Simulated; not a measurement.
**Sb: a listed cell, distorted in several ways**

Aim: see how energy, forces, stress and gap of Sb answer to random distortions, further strains and shifts, swapped elements, distortions that keep the symmetry, other functionals. Nothing is relaxed unless a step says so.

Computed with an electronic-structure code (DFT PBE, scalar-relativistic, plane waves, PAW, unless a step's input says otherwise).

**1. The system as given**

It takes space group I4/mmm (No. 139, tetragonal). The conventional cell has a = 3.153 Å, b = 3.153 Å, c = 5.424 Å, α = 90.00°, β = 90.00°, γ = 90.00°. Sb (site symmetry 4/mmm) is surrounded by 12 Sb at 3.15 to 3.51 Å.

Structure file:

```cif
data_structure
_symmetry_space_group_name_H-M 'I4/mmm'
_symmetry_Int_Tables_number 139
_cell_length_a 3.1531
_cell_length_b 3.1531
_cell_length_c 5.4239
_cell_angle_alpha 90.000
_cell_angle_beta 90.000
_cell_angle_gamma 90.000
_cell_volume 53.92
loop_
_atom_site_label
_atom_site_type_symbol
_atom_site_symmetry_multiplicity
_atom_site_Wyckoff_symbol
_atom_site_fract_x
_atom_site_fract_y
_atom_site_fract_z
_atom_site_occupancy
Sb1 Sb 2 a 0.00000 0.00000 0.00000 1
```

The structure comes from the Materials Project (structure only).

**2. A random distortion, cell strained**

What differs from the listed cell: strain xx, yy, zz, yz, xz, xy = -1.4, -1.9, -1.5, +0.5, +0.4, -0.1 %.

input.yaml

```yaml
crystal:
  lattice:
    - [-1.5458210805, 1.5611073013, 2.6717195888]
    - [1.5676250655, -1.533987917, 2.6686295701]
    - [1.5427310617, 1.5308978982, -2.655954187]
  atoms:
    - { symbol: Sb, position: [0.0, 0.0, 0.0] }
basis:
  ecutwfc: 420
kpoints:
  mp_grid: { grid: [14, 14, 16] }
hamiltonian:
  xc: pbe
scf:
  occupations: { method: gaussian, width: 0.1 }
output:
  forces: true
  stress: true
  eigenvalues: true
```

Launch:

```
$ dft run input.yaml --threads 1 --pin off --max-ram 1331MiB --backend cpu --events-out ev --progress --plain --runs-dir out
```

The log of the run, cut to the lines that bear on the results:

```text
Warning: RAYON_NUM_THREADS=1 ignored (pool sized by the plan → 1); use --threads N
[...]
Pseudopotentials: kind: paw
Pseudopotential: Sb, paw, valence charge 15, recommended cutoff 420 eV (normal), Sb.paw
Functional definition: PBE
[...]
Crystal: 1 atoms, lattice volume = 25.679 Å³
Basis set: ecut = 420 eV, 501 PW (Γ), exchange–correlation on 48×48×48 points (8 copies of the dense FFT grid, shifted against one another)
Bands: 12, of which v1, the nominal top of the filled ones, is band 8 counted from 1 (7 counted from 0)
Symmetry: 2 space group operations
Space group: P-1 (ITA 2), of the structure as read, at distance tolerance 3.0e-5 Å
k-points: 1572 of 3136
[...]
SCF iter   1: F=—  HF=-6484.151603 eV  |F-HF|=—  |Δ(HF+E_count)|=         —  Δρ=9.13e-4  dr2=1.34e-4  ethr=1.77e-3  ⟨swp⟩=5.0  Hψ=110575  notcnv=0
[...]
SCF iter   6: F=-6484.151124 eV  HF=-6484.151124 eV  |F-HF|=2.58e-10  |Δ(HF+E_count)|=   7.35e-9  Δρ=2.64e-6  dr2=2.04e-9  ethr=2.05e-10  ⟨swp⟩=3.4  Hψ=71936  notcnv=0
[...]
SCF converged after 6 iterations
Free energy (F): -6484.151124 eV
[...]
E sigma→0 (E₀):  -6484.149433 eV
Entropy (-TS):   -0.003381 eV (-3.381 meV/atom)
Fermi energy:    12.484057 eV
[...]
--- Forces (eV/Å), atoms counted from 1 ---
  atom   1  Sb     0.00000000     0.00000000     0.00000000
[...]
--- Stress (GPa, compression-positive) ---
        5.546558      -0.220078       0.104644
       -0.220078       6.092158       0.189793
        0.104644       0.189793       4.651568
  P = ⅓ Tr σ = 5.4301 GPa (54.301 kbar)
--- Band table (eV; the first three rows and the last of 1572) ---
  k-point 0: bands = ["-16.9535", "-16.8962", "-16.8561", "-16.8544", "-16.7940", "-0.8743", "17.4533", "18.1716", "18.3390", "22.5761", "23.0545", "23.9213"]
[...]
```

Run time: 54 s. Hardware: 1 thread of an x86-64 CPU, shared host; peak memory 0.74 GiB.

**3. A random distortion, cell strained**

The change: strain xx, yy, zz, yz, xz, xy = -4.7, -2.7, -1.4, -1.6, -3.0, -0.9 %.

input.yaml

```yaml
crystal:
  lattice:
    - [-1.5989199678, 1.5066640163, 2.6958422447]
    - [1.4362036619, -1.5917104055, 2.6506901338]
    - [1.5690602967, 1.5618507345, -2.7452825448]
  atoms:
    - { symbol: Sb, position: [0.0, 0.0, 0.0] }
basis:
  ecutwfc: 420
kpoints:
  mp_grid: { grid: [14, 14, 18] }
hamiltonian:
  xc: pbe
scf:
  occupations: { method: gaussian, width: 0.1 }
output:
  forces: true
  stress: true
  eigenvalues: true
  populations: true
  write_density: true
  write_potential: true
  elf: true
  volumetric_format: npy
```

Launch:

```
$ dft run input.yaml --threads 1 --pin off --max-ram 1331MiB --backend cpu --events-out ev --progress --plain --runs-dir out
```

The log of the run, cut to the lines that bear on the results:

```text
Warning: RAYON_NUM_THREADS=1 ignored (pool sized by the plan → 1); use --threads N
[...]
Pseudopotentials: kind: paw
Pseudopotential: Sb, paw, valence charge 15, recommended cutoff 420 eV (normal), Sb.paw
Functional definition: PBE
[...]
Crystal: 1 atoms, lattice volume = 24.619 Å³
Basis set: ecut = 420 eV, 475 PW (Γ), exchange–correlation on 48×48×48 points (8 copies of the dense FFT grid, shifted against one another)
Bands: 12, of which v1, the nominal top of the filled ones, is band 8 counted from 1 (7 counted from 0)
Symmetry: 2 space group operations
Space group: P-1 (ITA 2), of the structure as read, at distance tolerance 2.9e-5 Å
k-points: 1768 of 3528
[...]
SCF iter   1: F=—  HF=-6484.102870 eV  |F-HF|=—  |Δ(HF+E_count)|=         —  Δρ=1.03e-3  dr2=1.40e-4  ethr=1.77e-3  ⟨swp⟩=5.0  Hψ=124690  notcnv=0
[...]
SCF iter   6: F=-6484.102415 eV  HF=-6484.102415 eV  |F-HF|=1.44e-10  |Δ(HF+E_count)|=   3.50e-9  Δρ=2.31e-6  dr2=1.01e-9  ethr=1.67e-10  ⟨swp⟩=6.5  Hψ=117974  notcnv=0
[...]
SCF converged after 6 iterations
Free energy (F): -6484.102415 eV
[...]
E sigma→0 (E₀):  -6484.100889 eV
Entropy (-TS):   -0.003051 eV (-3.051 meV/atom)
Fermi energy:    13.193885 eV
[...]
--- Forces (eV/Å), atoms counted from 1 ---
  atom   1  Sb     0.00000000     0.00000000     0.00000000
[...]
--- Stress (GPa, compression-positive) ---
       11.784896      -0.281364      -0.671023
       -0.281364       9.534233       0.157599
       -0.671023       0.157599       7.577941
  P = ⅓ Tr σ = 9.6324 GPa (96.324 kbar)
--- Band table (eV; the first three rows and the last of 1768) ---
  k-point 0: bands = ["-16.2904", "-16.2091", "-16.1551", "-16.1431", "-16.0845", "-0.5249", "18.1589", "19.0190", "19.5406", "23.1610", "23.9935", "24.3396"]
[...]
--- Löwdin populations: 1 site ---
  site symbol       q [e]
     0     Sb     14.9307
  spilling = 0.004621 (of n_electrons = 15.000000)
```

Run time: 74 s. Hardware: 1 thread of an x86-64 CPU, shared host; peak memory 0.75 GiB.

Per atom:

```
atom  Löwdin electrons
 Sb1             14.93
```

Density in a lattice plane of the grid's cell (edges 3.48 and 3.53 Å, at 0.000 of the third edge), which holds Sb.

Values in e/Å³, 12 rows by 12 columns:
```
13.86  5.58  1.23  0.45  0.21  0.14  0.15  0.25  0.52  1.78  6.42 14.28
 3.40  1.20  0.45  0.23  0.14  0.13  0.17  0.33  0.69  2.10  5.19  6.19
 0.88  0.44  0.23  0.14  0.11  0.14  0.20  0.37  0.67  1.33  2.02  1.67
 0.32  0.20  0.13  0.11  0.12  0.16  0.23  0.36  0.52  0.66  0.65  0.49
 0.17  0.14  0.12  0.13  0.16  0.20  0.25  0.31  0.35  0.36  0.31  0.24
 0.13  0.14  0.16  0.20  0.23  0.25  0.25  0.25  0.23  0.20  0.16  0.14
 0.17  0.24  0.31  0.36  0.35  0.31  0.25  0.20  0.16  0.13  0.12  0.14
 0.32  0.49  0.65  0.66  0.52  0.36  0.23  0.16  0.12  0.11  0.13  0.20
 0.88  1.67  2.02  1.33  0.67  0.37  0.20  0.14  0.11  0.14  0.23  0.44
 3.40  6.19  5.19  2.10  0.69  0.33  0.17  0.13  0.14  0.23  0.45  1.20
13.86 14.28  6.42  1.78  0.52  0.25  0.15  0.14  0.21  0.45  1.23  5.58
23.09 14.03  3.56  0.92  0.33  0.18  0.14  0.18  0.33  0.92  3.56 14.03
```
Columns run along the first of these edges and rows up along the second, over one cell in 12 and 12 even steps from the bottom left corner. Atoms in the plane (fractional): Sb at (0.00, 0.00).

ELF in the same plane.

Values, 12 rows by 12 columns:
```
0.01 0.10 0.31 0.40 0.40 0.27 0.28 0.40 0.38 0.26 0.04 0.00
0.13 0.32 0.39 0.42 0.27 0.23 0.35 0.41 0.37 0.23 0.06 0.04
0.35 0.40 0.42 0.29 0.19 0.26 0.41 0.41 0.37 0.30 0.24 0.27
0.42 0.41 0.27 0.19 0.21 0.31 0.44 0.43 0.39 0.37 0.37 0.39
0.35 0.26 0.22 0.25 0.31 0.39 0.46 0.47 0.44 0.42 0.42 0.41
0.23 0.27 0.35 0.41 0.44 0.46 0.47 0.46 0.44 0.41 0.35 0.27
0.35 0.41 0.42 0.42 0.44 0.47 0.46 0.39 0.31 0.25 0.22 0.26
0.42 0.39 0.37 0.37 0.39 0.43 0.44 0.31 0.21 0.19 0.27 0.41
0.35 0.27 0.24 0.30 0.37 0.41 0.41 0.26 0.19 0.29 0.42 0.40
0.13 0.04 0.06 0.23 0.37 0.41 0.35 0.23 0.27 0.42 0.39 0.32
0.01 0.00 0.04 0.26 0.38 0.40 0.28 0.27 0.40 0.40 0.31 0.10
0.00 0.01 0.12 0.34 0.41 0.35 0.24 0.35 0.41 0.34 0.12 0.01
```
Columns run along the first of these edges and rows up along the second, over one cell in 12 and 12 even steps from the bottom left corner. Atoms in the plane (fractional): Sb at (0.00, 0.00).

Both are smooth fields of the valence electrons: close to the nuclei they are not physical.

Maxima of ELF outside the ion cores: 0.50 on the Sb–Sb line, 1.5 Å from Sb.

**4. Another functional, on a distorted cell: r2SCAN**

Against the listed cell: strain xx, yy, zz, yz, xz, xy = -2.6, -2.6, +0.4, +0.0, +0.0, +0.0 %.

input.yaml

```yaml
crystal:
  lattice:
    - [-1.5356604962, 1.5356604962, 2.7229760207]
    - [1.5356604962, -1.5356604962, 2.7229760207]
    - [1.5356604962, 1.5356604962, -2.7229760207]
  atoms:
    - { symbol: Sb, position: [0.0, 0.0, 0.0] }
basis:
  ecutwfc: 500
kpoints:
  mp_grid: { grid: [18, 18, 18] }
hamiltonian:
  xc: r2scan
scf:
  occupations: { method: gaussian, width: 0.1 }
output:
  forces: true
  stress: true
  eigenvalues: true
  write_density: true
  write_potential: true
  elf: true
  volumetric_format: npy
```

Launch:

```
$ dft run input.yaml --threads 1 --pin off --max-ram 1331MiB --backend cpu --events-out ev --progress --plain --runs-dir out
```

The log of the run, cut to the lines that bear on the results:

```text
Warning: RAYON_NUM_THREADS=1 ignored (pool sized by the plan → 1); use --threads N
[...]
Pseudopotentials: kind: paw
Pseudopotential: Sb, paw, valence charge 15, recommended cutoff 500 eV (meta_gga), Sb.paw
Functional definition: r2SCAN
[...]
Crystal: 1 atoms, lattice volume = 25.686 Å³
Basis set: ecut = 500 eV, 653 PW (Γ), exchange–correlation on 108×108×108 points (64 copies of the dense FFT grid, shifted against one another)
Bands: 12, of which v1, the nominal top of the filled ones, is band 8 counted from 1 (7 counted from 0)
Symmetry: 16 space group operations
Space group: I4/mmm (ITA 139), of the structure as read, at distance tolerance 3.0e-5 Å
k-points: 480 of 5832
[...]
SCF iter   1: F=—  HF=-6498.654128 eV  |F-HF|=—  |Δ(HF+E_count)|=         —  Δρ=4.73e-3  dr2=2.21e-3  dr2_τ=3.22e-4  ethr=1.77e-3  ⟨swp⟩=5.1  Hψ=34472  notcnv=0
[...]
SCF iter   6: F=-6498.664897 eV  HF=-6498.664896 eV  |F-HF|=2.62e-8  |Δ(HF+E_count)|=   8.16e-7  Δρ=1.23e-5  dr2=5.40e-8  dr2_τ=4.00e-10  ethr=6.67e-10  ⟨swp⟩=8.5  Hψ=36210  notcnv=0
[...]
SCF converged after 6 iterations
Free energy (F): -6498.664897 eV
[...]
E sigma→0 (E₀):  -6498.663313 eV
Entropy (-TS):   -0.003166 eV (-3.166 meV/atom)
Fermi energy:    12.439659 eV
[...]
--- Forces (eV/Å), atoms counted from 1 ---
  atom   1  Sb     0.00000000    -0.00000000    -0.00000000
[...]
--- Stress (GPa, compression-positive) ---
        5.313455      -0.000000      -0.000000
       -0.000000       5.313455       0.000000
       -0.000000       0.000000       5.216601
  P = ⅓ Tr σ = 5.2812 GPa (52.812 kbar)
--- Band table (eV; the first three rows and the last of 480) ---
  k-point 0: bands = ["-17.8863", "-17.8217", "-17.7598", "-17.7598", "-17.6882", "-1.5947", "17.3103", "18.5769", "18.5769", "22.8373", "23.7068", "23.8430"]
[...]
```

It took 37 s on 1 thread of an x86-64 CPU, shared host; peak memory 0.54 GiB.

The maps below are laid out on this run's own conventional cell (a, b, c = 3.071, 3.071, 5.446 Å).

Density in a lattice plane of the grid's cell (edges 3.07 and 5.45 Å, at 0.000 of the third edge), which holds Sb.

Ten even steps from '0' (0.06 e/Å³) to '9' (23.14 e/Å³):
```
64200000000024
21000000000001
00000000000000
00000000000000
00000000000000
00000000000000
00000000000000
00000000000000
00000000000000
00000000000000
00000000000000
00000000000000
00000000000000
00000000000000
00000000000000
00000000000000
00000000000000
21000000000001
64200000000024
97310000000137
```
Columns run along the first of these edges and rows up along the second, over one cell in 14 and 20 even steps from the bottom left corner. Atoms in the plane (fractional): Sb at (0.00, 0.00).

ELF in the same plane.

Ten even steps from '0' (0.00) to '9' (0.51):
```
00147899987410
22467888887642
66778876788776
88887644467888
88865433345678
54443344433444
22234556554322
11235678765321
11246899986421
11246899986421
11246899986421
11235678765321
22234556554322
54443344433444
88765433345688
88887644467888
66778876788776
22467888887642
00147899987410
00036899986300
```
Columns run along the first of these edges and rows up along the second, over one cell in 14 and 20 even steps from the bottom left corner. Atoms in the plane (fractional): Sb at (0.00, 0.00).

Both are smooth fields of the valence electrons: close to the nuclei they are not physical.

Outside the cores ELF peaks at 0.51 on the Sb–Sb line, 1.3 Å from Sb; 0.45 beside Sb, off the lines to its neighbours, 1.4 Å from Sb.

**5. A change within the space group**

Against the listed cell: strain xx, yy, zz, yz, xz, xy = +0.1, +0.1, +3.1, +0.0, +0.0, +0.0 %.

input.yaml

```yaml
crystal:
  lattice:
    - [-1.5786685123, 1.5786685123, 2.7969577011]
    - [1.5786685123, -1.5786685123, 2.7969577011]
    - [1.5786685123, 1.5786685123, -2.7969577011]
  atoms:
    - { symbol: Sb, position: [0.0, 0.0, 0.0] }
basis:
  ecutwfc: 420
kpoints:
  mp_grid: { grid: [18, 18, 18] }
hamiltonian:
  xc: pbe
scf:
  occupations: { method: gaussian, width: 0.1 }
output:
  forces: true
  stress: true
  eigenvalues: true
  populations: true
```

Launch:

```
$ dft run input.yaml --threads 1 --pin off --max-ram 1331MiB --backend cpu --events-out ev --progress --plain --runs-dir out
```

The log of the run, cut to the lines that bear on the results:

```text
Warning: RAYON_NUM_THREADS=1 ignored (pool sized by the plan → 1); use --threads N
[...]
Pseudopotentials: kind: paw
Pseudopotential: Sb, paw, valence charge 15, recommended cutoff 420 eV (normal), Sb.paw
Functional definition: PBE
[...]
Crystal: 1 atoms, lattice volume = 27.882 Å³
Basis set: ecut = 420 eV, 533 PW (Γ), exchange–correlation on 48×48×48 points (8 copies of the dense FFT grid, shifted against one another)
Bands: 12, of which v1, the nominal top of the filled ones, is band 8 counted from 1 (7 counted from 0)
Symmetry: 16 space group operations
Space group: I4/mmm (ITA 139), of the structure as read, at distance tolerance 3.0e-5 Å
k-points: 480 of 5832
[...]
SCF iter   1: F=—  HF=-6484.189035 eV  |F-HF|=—  |Δ(HF+E_count)|=         —  Δρ=1.03e-3  dr2=3.20e-4  ethr=1.77e-3  ⟨swp⟩=5.0  Hψ=33650  notcnv=0
[...]
SCF iter   6: F=-6484.188478 eV  HF=-6484.188478 eV  |F-HF|=4.33e-9  |Δ(HF+E_count)|=   2.38e-8  Δρ=4.26e-6  dr2=6.78e-9  ethr=6.67e-10  ⟨swp⟩=5.9  Hψ=23081  notcnv=0
[...]
SCF converged after 6 iterations
Free energy (F): -6484.188478 eV
[...]
E sigma→0 (E₀):  -6484.186821 eV
Entropy (-TS):   -0.003315 eV (-3.315 meV/atom)
Fermi energy:    11.132674 eV
[...]
--- Forces (eV/Å), atoms counted from 1 ---
  atom   1  Sb    -0.00000000    -0.00000000    -0.00000000
[...]
--- Stress (GPa, compression-positive) ---
        0.296129      -0.000000      -0.000000
       -0.000000       0.296129       0.000000
       -0.000000      -0.000000      -0.124598
  P = ⅓ Tr σ = 0.1559 GPa (1.559 kbar)
--- Band table (eV; the first three rows and the last of 480) ---
  k-point 0: bands = ["-18.2301", "-18.1973", "-18.1521", "-18.1521", "-18.0958", "-1.5749", "15.2630", "16.3813", "16.3813", "20.8418", "21.3084", "21.8161"]
[...]
--- Löwdin populations: 1 site ---
  site symbol       q [e]
     0     Sb     14.9433
  spilling = 0.003777 (of n_electrons = 15.000000)
```

Run time: 20 s. Hardware: 1 thread of an x86-64 CPU, shared host; peak memory 0.43 GiB.

Site by site:

```
atom  Löwdin electrons
 Sb1             14.94
```

**6. A change within a subgroup**

What differs from the listed cell: strain xx, yy, zz, yz, xz, xy = +2.4, +2.1, -6.7, +2.3, -1.6, -0.4 %.

input.yaml

```yaml
crystal:
  lattice:
    - [-1.6646752887, 1.6791626808, 2.590926386]
    - [1.5781102139, -1.5524609173, 2.466947266]
    - [1.6515584743, 1.539344103, -2.5172704286]
  atoms:
    - { symbol: Sb, position: [0.0, 0.0, 0.0] }
basis:
  ecutwfc: 420
kpoints:
  mp_grid: { grid: [14, 14, 16] }
hamiltonian:
  xc: pbe
scf:
  occupations: { method: gaussian, width: 0.1 }
output:
  forces: true
  stress: true
  eigenvalues: true
```

Launch:

```
$ dft run input.yaml --threads 1 --pin off --max-ram 1331MiB --backend cpu --events-out ev --progress --plain --runs-dir out
```

The log of the run, cut to the lines that bear on the results:

```text
Warning: RAYON_NUM_THREADS=1 ignored (pool sized by the plan → 1); use --threads N
[...]
Pseudopotentials: kind: paw
Pseudopotential: Sb, paw, valence charge 15, recommended cutoff 420 eV (normal), Sb.paw
Functional definition: PBE
[...]
Crystal: 1 atoms, lattice volume = 26.265 Å³
Basis set: ecut = 420 eV, 523 PW (Γ), exchange–correlation on 48×48×48 points (8 copies of the dense FFT grid, shifted against one another)
Bands: 12, of which v1, the nominal top of the filled ones, is band 8 counted from 1 (7 counted from 0)
Symmetry: 2 space group operations
Space group: P-1 (ITA 2), of the structure as read, at distance tolerance 3.0e-5 Å
k-points: 1572 of 3136
[...]
SCF iter   1: F=—  HF=-6484.170286 eV  |F-HF|=—  |Δ(HF+E_count)|=         —  Δρ=9.87e-4  dr2=2.08e-4  ethr=1.77e-3  ⟨swp⟩=5.0  Hψ=110055  notcnv=0
[...]
SCF iter   6: F=-6484.169814 eV  HF=-6484.169814 eV  |F-HF|=1.28e-9  |Δ(HF+E_count)|=   3.44e-8  Δρ=1.91e-6  dr2=1.01e-9  ethr=3.64e-10  ⟨swp⟩=4.2  Hψ=75185  notcnv=0
[...]
SCF converged after 6 iterations
Free energy (F): -6484.169814 eV
[...]
E sigma→0 (E₀):  -6484.167993 eV
Entropy (-TS):   -0.003644 eV (-3.644 meV/atom)
Fermi energy:    12.072846 eV
[...]
--- Forces (eV/Å), atoms counted from 1 ---
  atom   1  Sb     0.00000000     0.00000000     0.00000000
[...]
--- Stress (GPa, compression-positive) ---
        2.935520      -0.209227      -0.342274
       -0.209227       2.844349       0.406784
       -0.342274       0.406784       3.720418
  P = ⅓ Tr σ = 3.1668 GPa (31.668 kbar)
--- Band table (eV; the first three rows and the last of 1572) ---
  k-point 0: bands = ["-17.2767", "-17.2501", "-17.2391", "-17.2280", "-17.1826", "-1.0491", "17.0643", "17.5029", "18.0639", "21.8869", "22.5033", "22.7558"]
[...]
```

It took 51 s on 1 thread of an x86-64 CPU, shared host; peak memory 0.74 GiB.

**7. Substitution of an element, cell strained: Sb → N, first probe**

The change: N takes all sites of Sb, and lengths are scaled by 0.706 as a first guess of the size; strain xx, yy, zz, yz, xz, xy = +4.6, +4.6, +4.6, +0.0, +0.0, +0.0 %.

input.yaml

```yaml
crystal:
  lattice:
    - [-1.1654433343, 1.1654433343, 2.0047764096]
    - [1.1654433343, -1.1654433343, 2.0047764096]
    - [1.1654433343, 1.1654433343, -2.0047764096]
  atoms:
    - { symbol: "N", position: [0.0, 0.0, 0.0] }
basis:
  ecutwfc: 420
kpoints:
  mp_grid: { grid: [10, 10, 10] }
hamiltonian:
  xc: pbe
scf:
  occupations: { method: gaussian, width: 0.1 }
output:
  forces: true
  stress: true
  eigenvalues: true
```

Launch:

```
$ dft run input.yaml --threads 1 --pin off --max-ram 1331MiB --backend cpu --events-out ev --progress --plain --runs-dir out
```

The log of the run, cut to the lines that bear on the results:

```text
[...]
SCF converged after 6 iterations
Free energy (F): -379.144783 eV
[...]
E sigma→0 (E₀):  -379.142848 eV
Entropy (-TS):   -0.003870 eV (-3.870 meV/atom)
Fermi energy:    3.161156 eV
[...]
--- Forces (eV/Å), atoms counted from 1 ---
  atom   1  N      0.00000000     0.00000000     0.00000000
[...]
--- Stress (GPa, compression-positive) ---
      -39.153784       0.000000       0.000000
        0.000000     -39.153784      -0.000000
        0.000000      -0.000000     -16.186897
  P = ⅓ Tr σ = -31.4982 GPa (-314.982 kbar)
--- Band table (eV; the first three rows and the last of 102) ---
  k-point 0: bands = ["-13.1178", "5.2220", "5.9498", "5.9498", "19.1899", "30.0068", "32.2796"]
[...]
```

Wall time 1.6 s (1 thread of an x86-64 CPU, shared host); peak memory 0.27 GiB.

**8. One element swapped, cell strained: Sb → N**

input.yaml: that of step 7 with these lines changed.

```diff
@@ -10,3 +10,3 @@
 kpoints:
-  mp_grid: { grid: [10, 10, 10] }
+  mp_grid: { grid: [24, 24, 24] }
 hamiltonian:
@@ -19 +19,2 @@
   eigenvalues: true
+  populations: true
```

Launch:

```
$ dft run input.yaml --threads 1 --pin off --max-ram 1331MiB --backend cpu --events-out ev --progress --plain --runs-dir out
```

The log of the run, cut to the lines that bear on the results:

```text
Warning: RAYON_NUM_THREADS=1 ignored (pool sized by the plan → 1); use --threads N
[...]
Pseudopotentials: kind: paw
Pseudopotential: N, paw, valence charge 5, recommended cutoff 420 eV (normal), N.paw
Functional definition: PBE
[...]
Crystal: 1 atoms, lattice volume = 10.892 Å³
Basis set: ecut = 420 eV, 203 PW (Γ), exchange–correlation on 36×36×36 points (8 copies of the dense FFT grid, shifted against one another)
Bands: 7, of which v1, the nominal top of the filled ones, is band 3 counted from 1 (2 counted from 0)
Symmetry: 16 space group operations
Space group: I4/mmm (ITA 139), of the structure as read, at distance tolerance 2.2e-5 Å
k-points: 1063 of 13824
[...]
SCF iter   1: F=—  HF=-379.137406 eV  |F-HF|=—  |Δ(HF+E_count)|=         —  Δρ=6.17e-3  dr2=1.48e-3  ethr=1.77e-3  ⟨swp⟩=5.0  Hψ=51875  notcnv=0
[...]
SCF iter   6: F=-379.137205 eV  HF=-379.137205 eV  |F-HF|=6.68e-10  |Δ(HF+E_count)|=   9.53e-9  Δρ=3.59e-6  dr2=9.97e-10  ethr=4.90e-10  ⟨swp⟩=2.3  Hψ=24848  notcnv=0
[...]
SCF converged after 6 iterations
Free energy (F): -379.137205 eV
[...]
E sigma→0 (E₀):  -379.134987 eV
Entropy (-TS):   -0.004434 eV (-4.434 meV/atom)
Fermi energy:    3.221121 eV
[...]
--- Forces (eV/Å), atoms counted from 1 ---
  atom   1  N      0.00000000     0.00000000     0.00000000
[...]
--- Stress (GPa, compression-positive) ---
      -38.273146       0.000000      -0.000000
        0.000000     -38.273146      -0.000000
        0.000000       0.000000     -16.668040
  P = ⅓ Tr σ = -31.0714 GPa (-310.714 kbar)
--- Band table (eV; the first three rows and the last of 1063) ---
  k-point 0: bands = ["-13.1175", "5.2246", "5.9500", "5.9500", "19.1883", "30.0076", "32.2800"]
[...]
--- Löwdin populations: 1 site ---
  site symbol       q [e]
     0      N      4.9930
  spilling = 0.001403 (of n_electrons = 5.000000)
```

It took 15 s on 1 thread of an x86-64 CPU, shared host; peak memory 0.38 GiB.

Per atom:

```
atom  Löwdin electrons
  N1              4.99
```

[end of part 1 of 2]
